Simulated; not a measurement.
# NaVF3: what changed settings do

Aim: change settings of a sound input for NaVF3 at random, sound and unsound, see how each run ends, and step back from each failure until it runs.

Method: DFT PBE, scalar-relativistic, plane waves, PAW for the reference; the trials change it, as their inputs show.

1 further run of the same task is left out (set aside as unsound or not needed).

## (1) The system as given

Symmetry: Pm-3m, No. 221, cubic system. Conventional cell: a = 4.168 Å, b = 4.168 Å, c = 4.168 Å, α = 90.00°, β = 90.00°, γ = 90.00°. Na (site symmetry m-3m) has 12 F at 2.95 Å as nearest neighbours. Around V (site symmetry m-3m) lie 6 F at 2.08 Å. F (site symmetry 4/mmm) is surrounded by 2 V at 2.08 Å and 4 Na at 2.95 Å.

Structure file:

```
Na V F
1.0
     4.16784    0.00000    0.00000
     0.00000    4.16784    0.00000
     0.00000    0.00000    4.16784
Na V F
1 1 3
Direct
  0.00000 0.00000 0.00000
  0.50000 0.50000 0.50000
  0.00000 0.50000 0.50000
  0.50000 0.00000 0.50000
  0.50000 0.50000 0.00000
```

The structure comes from the Materials Project (structure only); it is used as listed.

## (2) The reference input

Input file input.yaml:

```yaml
crystal:
  lattice:
    - [4.167837, 0.0, 0.0]
    - [0.0, 4.167837, 0.0]
    - [0.0, 0.0, 4.167837]
  atoms:
    - { symbol: Na, position: [0.0, 0.0, 0.0] }
    - { symbol: V, position: [0.5, 0.5, 0.5], spin: 2.0 }
    - { symbol: F, position: [0.0, 0.5, 0.5] }
    - { symbol: F, position: [0.5, 0.0, 0.5] }
    - { symbol: F, position: [0.5, 0.5, 0.0] }
basis:
  ecutwfc: 420
kpoints:
  mp_grid: { grid: [4, 4, 4] }
hamiltonian:
  xc: pbe
scf:
  occupations: { method: gaussian, width: 0.1 }
  lower_state_search: "off"
output:
  forces: true
  stress: true
  eigenvalues: true
  populations: true
magnetization:
  spin_polarized: true
```

It was run beforehand and gave: -1365.6113 eV/atom at zero smearing, pressure -2.43 GPa, largest force 0.000 eV/Å, no gap on the mesh, site moments V +2.21 μB, in 13 SCF cycles and 9 s.

The inputs are trials, many of them unsound on purpose. Their numbers show the effect of the settings and aren't properties of the material. Energies are extrapolated to zero smearing. Many trials also carry a cap on SCF cycles, which stays when other changes are undone.

## (3) Trial 1

Input file input.yaml:

```yaml
crystal:
  lattice:
    - [4.167837, 0.0, 0.0]
    - [0.0, 4.167837, 0.0]
    - [0.0, 0.0, 4.167837]
  atoms:
    - { symbol: Na, position: [0.0, 0.0, 0.0] }
    - { symbol: V, position: [0.5, 0.5, 0.5], spin: 2.44 }
    - { symbol: F, position: [0.0, 0.5, 0.5] }
    - { symbol: F, position: [0.5, 0.0, 0.5] }
    - { symbol: F, position: [0.5, 0.5, 0.0] }
basis:
  ecutwfc: 420
  ecutrho_ratio: 5
kpoints:
  mp_grid: { grid: [1, 1, 1] }
hamiltonian:
  xc: pbe
scf:
  occupations: { method: tetrahedron }
  lower_state_search: "off"
  max_iter: 64
output:
  forces: true
  stress: true
  eigenvalues: true
  populations: true
magnetization:
  spin_polarized: true
```

Run with:

```bash
> dft run input.yaml --threads 1 --pin off --max-ram 1331MiB --backend cpu --events-out ev --progress --plain --runs-dir out
```

Standard output:

```text
Warning: scf.occupations.method: one k-point leaves the tetrahedra no width, so the bands are filled by fermi_dirac at 0.0002 eV. In a gap the Fermi level, from which typed energy windows count, stands in the middle, and a product that sums over its own mesh keeps the tetrahedra and counts from the valence top. Type a smearing to choose the width, or fixed for an insulator
Warning: RAYON_NUM_THREADS=1 ignored (pool sized by the plan → 1); use --threads N
Engine: dft, x86_64-unknown-linux-gnu
Pseudopotentials: kind: paw
Pseudopotential: Na, paw, valence charge 9, recommended cutoff 420 eV (normal), Na.paw
Pseudopotential: V, paw, valence charge 13, recommended cutoff 420 eV (normal), V.paw
Pseudopotential: F, paw, valence charge 7, recommended cutoff 420 eV (normal), F.paw
Functional definition: PBE
  parameter kappa = 0.804
  parameter beta = 0.06672455060314922
  exchange = pbe_x(kappa = kappa, mu = beta*pi^2/3)
  correlation = pbe_c(beta = beta)
Crystal: 5 atoms, lattice volume = 72.399 Å³
Basis set: ecut = 420 eV, 1365 PW (Γ), exchange–correlation on 64×64×64 points (8 copies of the dense FFT grid, shifted against one another)
Bands: 28, of which v1, the nominal top of the filled ones, is band 22 counted from 1 (21 counted from 0)
Symmetry: 48 space group operations
Space group: Pm-3m (ITA 221), of the structure as read, at distance tolerance 4.2e-5 Å
Magnetic group: BNS 221.92 (UNI 1594), of the structure as read, at distance tolerance 4.2e-5 Å
k-points: 1
Non-local potential: Na, projectors of the file, l = 0: 3, l = 1: 2, l = 2: 1
Non-local potential: V, projectors of the file, l = 0: 3, l = 1: 2, l = 2: 3, l = 3: 1
Non-local potential: F, projectors of the file, l = 0: 2, l = 1: 2, l = 2: 1
PAW form: soft (Blöchl's): semilocal exchange-correlation on the pseudo side does not see the compensation charge
PAW one-centre angular grid: Na, 110 points (default); XC on 64 Gauss nodes
PAW one-centre angular grid: V, 590 points (default); XC on 64 Gauss nodes
PAW one-centre angular grid: F, 110 points (default); XC on 64 Gauss nodes
Initial density: superposition of atomic densities (chi_scale 0.1, normalization cell, long waves kept (reshape's long-wave potential 0.02 eV rms))
Starting moments: Σ|m| = 2.44 μB on 1 of 5 sites
Initial wavefunctions: pseudopotential atomic-orbital guess
Functional: x = pbe(κ = 0.804, μ = 0.2195149727645171), c = pbe(β = 0.06672455060314922)
SCF iter   1: F=—  HF=-6830.159091 eV  |F-HF|=—  |Δ(HF+E_count)|=         —  Δρ=2.21e-1 (↑2.21e-1 ↓1.36e-1)  dr2=6.66e1  dr2_m=7.95e0  M=7.000 μB ∫|m|=7.000 μB  β_m=1.00  ethr=3.10e-3  ⟨swp⟩=6.5  Hψ=237  notcnv=0
preconditioner: auto → Resta (q_TF=auto, 2.501 Å⁻¹)  ε∞=7.2  [insulator: Δε(μ)=0.019 eV  Ē_g=9.099 eV  σ=0.000 eV  W_gap=0.59  n_scr=18 (ndim 8)  ℏωp=22.7 eV  f_vac=0.016  D(μ)=3261.61/eV (n_scr^D=15790)  ε∞_Penn≈7.2]
spin=Collinear: Resta preconditioning applied to the charge; magnetization (m = ρ↑ − ρ↓) channel mixes plain (no charge-response kernel on spin).
SCF iter   2: F=—  HF=-6823.100761 eV  |F-HF|=—  |Δ(HF+E_count)|=    7.06e0  Δρ=9.05e-2 (↑9.05e-2 ↓8.79e-2)  dr2=2.32e0  dr2_m=4.29e0  M=3.000 μB ∫|m|=3.026 μB  β_m=0.30  ethr=3.10e-3  ⟨swp⟩=3.0  Hψ=136  notcnv=0  defer=2
SCF iter   3: F=—  HF=-6823.645910 eV  |F-HF|=—  |Δ(HF+E_count)|=   5.45e-1  Δρ=6.37e-2 (↑6.37e-2 ↓5.91e-2)  dr2=1.05e0  dr2_m=2.09e0  M=3.000 μB ∫|m|=3.026 μB  β_m=0.30  ethr=3.10e-3  ⟨swp⟩=3.0  Hψ=110  notcnv=0  defer=3
SCF iter   4: F=—  HF=-6824.037963 eV  |F-HF|=—  |Δ(HF+E_count)|=   3.92e-1  Δρ=4.14e-2 (↑4.14e-2 ↓3.58e-2)  dr2=1.87e-1  dr2_m=9.22e-1  M=3.000 μB ∫|m|=3.032 μB  β_m=1.00  ethr=2.45e-3  ⟨swp⟩=2.0  Hψ=113  notcnv=0  defer=3
SCF iter   5: F=—  HF=-6824.413365 eV  |F-HF|=—  |Δ(HF+E_count)|=   3.75e-1  Δρ=4.22e-3 (↑3.57e-3 ↓4.22e-3)  dr2=1.97e-2  dr2_m=2.88e-3  M=3.000 μB ∫|m|=3.072 μB  β_m=0.30  ethr=4.36e-4  ⟨swp⟩=2.0  Hψ=106  notcnv=0  defer=3
SCF iter   6: F=—  HF=-6824.445636 eV  |F-HF|=—  |Δ(HF+E_count)|=   3.23e-2  Δρ=3.37e-3 (↑2.85e-3 ↓3.37e-3)  dr2=9.76e-3  dr2_m=1.79e-3  M=3.000 μB ∫|m|=3.080 μB  β_m=0.30  ethr=4.58e-5  ⟨swp⟩=2.0  Hψ=72  notcnv=0  defer=3
Mixer restart at iter 6: flushing history
spin-set hold released at iteration 6 (site moments contracting): the magnetisation degrees of freedom join the quasi-Newton model from the next iteration; the mixer history was flushed
SCF iter   7: F=—  HF=-6824.462569 eV  |F-HF|=—  |Δ(HF+E_count)|=   1.69e-2  Δρ=2.38e-3 (↑2.10e-3 ↓2.38e-3)  dr2=5.45e-3  dr2_m=1.06e-3  M=3.000 μB ∫|m|=3.086 μB  β_m=0.65  ethr=2.27e-5  ⟨swp⟩=2.0  Hψ=63  notcnv=0  defer=3
SCF iter   8: F=—  HF=-6824.478903 eV  |F-HF|=—  |Δ(HF+E_count)|=   1.63e-2  Δρ=6.05e-4 (↑3.28e-4 ↓6.05e-4)  dr2=5.35e-4  dr2_m=4.97e-5  M=3.000 μB ∫|m|=3.104 μB  β_m=0.70  ethr=1.27e-5  ⟨swp⟩=2.5  Hψ=112  notcnv=0  defer=3
SCF iter   9: F=—  HF=-6824.478816 eV  |F-HF|=—  |Δ(HF+E_count)|=   8.66e-5  Δρ=2.48e-4 (↑2.48e-4 ↓1.75e-4)  dr2=1.62e-4  dr2_m=7.18e-6  M=3.000 μB ∫|m|=3.107 μB  β_m=0.85  ethr=1.24e-6  ⟨swp⟩=2.5  Hψ=87  notcnv=0  defer=3
SCF iter  10: F=—  HF=-6824.478784 eV  |F-HF|=—  |Δ(HF+E_count)|=   3.23e-5  Δρ=7.78e-5 (↑7.78e-5 ↓3.74e-5)  dr2=8.22e-6  dr2_m=7.05e-7  M=3.000 μB ∫|m|=3.108 μB  β_m=0.90  ethr=3.77e-7  ⟨swp⟩=3.0  Hψ=86  notcnv=0  defer=3
SCF iter  11: F=—  HF=-6824.481200 eV  |F-HF|=—  |Δ(HF+E_count)|=   2.42e-3  Δρ=6.45e-5 (↑4.49e-5 ↓6.45e-5)  dr2=3.87e-6  dr2_m=3.12e-7  M=3.000 μB ∫|m|=3.107 μB  β_m=0.87  ethr=1.91e-8  ⟨swp⟩=8.5  Hψ=201  notcnv=0  defer=3
SCF iter  12: F=—  HF=-6824.481200 eV  |F-HF|=—  |Δ(HF+E_count)|=   2.06e-7  Δρ=2.26e-5 (↑1.28e-5 ↓2.26e-5)  dr2=4.81e-7  dr2_m=5.08e-8  M=3.000 μB ∫|m|=3.107 μB  β_m=0.92  ethr=9.00e-9  ⟨swp⟩=2.0  Hψ=105  notcnv=0  defer=3
SCF iter  13: F=-6824.481200 eV  HF=-6824.481200 eV  |F-HF|=2.07e-8  |Δ(HF+E_count)|=   2.75e-8  Δρ=3.49e-6 (↑3.49e-6 ↓2.32e-6)  dr2=2.06e-8  dr2_m=1.37e-9  M=3.000 μB ∫|m|=3.107 μB  ethr=2.33e-10  ⟨swp⟩=9.5  Hψ=247  notcnv=0
SCF 1 converged in 13 iterations: F = -6824.481200 eV  dr2 = 2.06e-8
SCF converged after 13 iterations
Magnetization: 3.0000 μB (23.0000 up, 20.0000 down)
Absolute magnetization: 3.1026 μB (∫|ρ↑−ρ↓|, with the PAW one-centre terms)
Spin contamination: 0.0020 ħ² per cell (⟨S²⟩ above its minimum at these occupations)
Per-site moments (μB) at R_I (Å): [(0.003228388077821578, 1.215681144801831), (2.2484187668374935, 0.8596163812500001), (-0.005675317491830739, 0.8596163812500001), (-0.0056753174918310265, 0.8596163812500001), (-0.005675317491830839, 0.8596163812500001)]
Free energy (F): -6824.481200 eV
Harris-Foulkes:  -6824.481200 eV  (|F-HF|=2.07e-8)
Internal energy: -6824.481200 eV  (E = F + TS)
E sigma→0 (E₀):  -6824.481200 eV
Fermi energy:    6.024403 eV
--- Per-component energies (eV) ---
  E_band       = -586.667375
  E_kinetic    = 1080.851738
  E_local      = -4546.196456  (includes V_loc(G=0)·N_el)
  E_nonlocal   = 294.672660
  E_hartree    = 1772.454918
  E_xc         = -407.697135
  E_vxc        = -520.491899  (∫ρ·V_xc dr)
  E_paw        = -1981.856797  (= ΣΔE_a)
  E_vpaw       = -440.414631  (= ΣTr[D̂ρ^β])
  E_aug_tail   = 0.002316  (compensation charges beyond the density's cutoff)
  E_ewald      = -3036.712445
  E_smearing   = -0.000000  (= −TS)
  E_closure    = 0.000000  (closes the sum)
  Σ components = -6824.481200   (vs F -6824.481200, Δ=0.00e0)
--- Forces (eV/Å), atoms counted from 1 ---
  atom   1  Na    -0.00000000     0.00000000     0.00000000
  atom   2  V     -0.00000000     0.00000000     0.00000000
  atom   3  F     -0.00000000     0.00000000     0.00000000
  atom   4  F     -0.00000000     0.00000000     0.00000000
  atom   5  F     -0.00000000    -0.00000000     0.00000000
  max |Σ_I F_I| component: 2.37e-26 eV/Å
--- Stress (GPa, compression-positive) ---
        8.068631      -0.000000       0.000000
       -0.000000       8.068631       0.000000
       -0.000000       0.000000       8.068631
  P = ⅓ Tr σ = 8.0686 GPa (80.686 kbar)
--- Band table (eV) ---
  k-point 0 ↑: bands = ["-59.4796", "-47.2425", "-33.3408", "-33.3408", "-33.3408", "-19.1406", "-19.1406", "-19.1406", "-17.6849", "-17.2588", "-17.2588", "0.0236", "0.0236", "0.0236", "1.6012", "1.6012", "1.6012", "1.7115", "1.7115", "1.7115", "5.0656", "5.0656", "5.0656", "6.9831", "6.9831", "6.9868", "14.6865", "14.7157"]
  k-point 0 ↓: bands = ["-56.8195", "-47.2416", "-30.7049", "-30.7049", "-30.7049", "-19.1404", "-19.1404", "-19.1404", "-17.6756", "-17.2759", "-17.2759", "0.1516", "0.1516", "0.1516", "1.5908", "1.5908", "1.5908", "1.6977", "1.6977", "1.6977", "7.2183", "8.1863", "8.1863", "8.1863", "8.3451", "8.3451", "14.7101", "14.7101"]
--- Löwdin populations: 5 sites ---
  site symbol       q [e]    m [muB]
     0     Na      8.1684     0.0001
     1      V     11.4303     3.0061
     2      F      7.7335    -0.0092
     3      F      7.7335    -0.0092
     4      F      7.7335    -0.0092
  spilling = 0.004671 (of n_electrons = 43.000000)
```

Wall time 3.1 s (1 thread of an x86-64 CPU, shared host); peak memory 0.32 GiB.


## (4) Trial 2

Edit input.yaml of step 2 so:

```diff
@@ -7,3 +7,3 @@
     - { symbol: Na, position: [0.0, 0.0, 0.0] }
-    - { symbol: V, position: [0.5, 0.5, 0.5], spin: 2.0 }
+    - { symbol: V, position: [0.5, 0.5, 0.5], spin: 2.44 }
     - { symbol: F, position: [0.0, 0.5, 0.5] }
@@ -11,4 +11,3 @@
     - { symbol: F, position: [0.5, 0.5, 0.0] }
-basis:
-  ecutwfc: 420
+basis: {}
 kpoints:
@@ -17,2 +16,3 @@
   xc: pbe
+  pseudopotentials: { kind: nc }
 scf:
@@ -20,2 +20,3 @@
   lower_state_search: "off"
+  max_iter: 94
 output:
@@ -27 +28,2 @@
   spin_polarized: true
+spin: 2
```

Run with:

```bash
> dft run input.yaml --threads 1 --pin off --max-ram 1331MiB --backend cpu --events-out ev --progress --plain --runs-dir out
```

Standard output:

```text
Error: YAML parse error: error: line 29 column 1: unknown field `spin`, expected one of crystal, accuracy, basis, kpoints, hamiltonian, magnetization, projection, total_charge, correlation, batch, efield, external_charges, scf, relax, neb, saddle, md, ramp, phonons, dielectric, real_time, elastic, magnetic_configurations, gw, evaluate, workflow, output, checkpoint, execution
  --> <input>:29:1
   |
27 | magnetization:
28 |   spin_polarized: true
29 | spin: 2
   | ^ unknown field `spin`, expected one of crystal, accuracy, basis, kpoints, hamiltonian, magnetization, projection, total_charge, correlation, batch, efield, external_charges, scf, relax, neb, saddle, md, ramp, phonons, dielectric, real_time, elastic, magnetic_configurations, gw, evaluate, workflow, output, checkpoint, execution
```

It took 0.04 s on 1 thread, shared host; peak memory 0.05 GiB.

The program refuses the input.

(Part 1 of 4 ends here.)
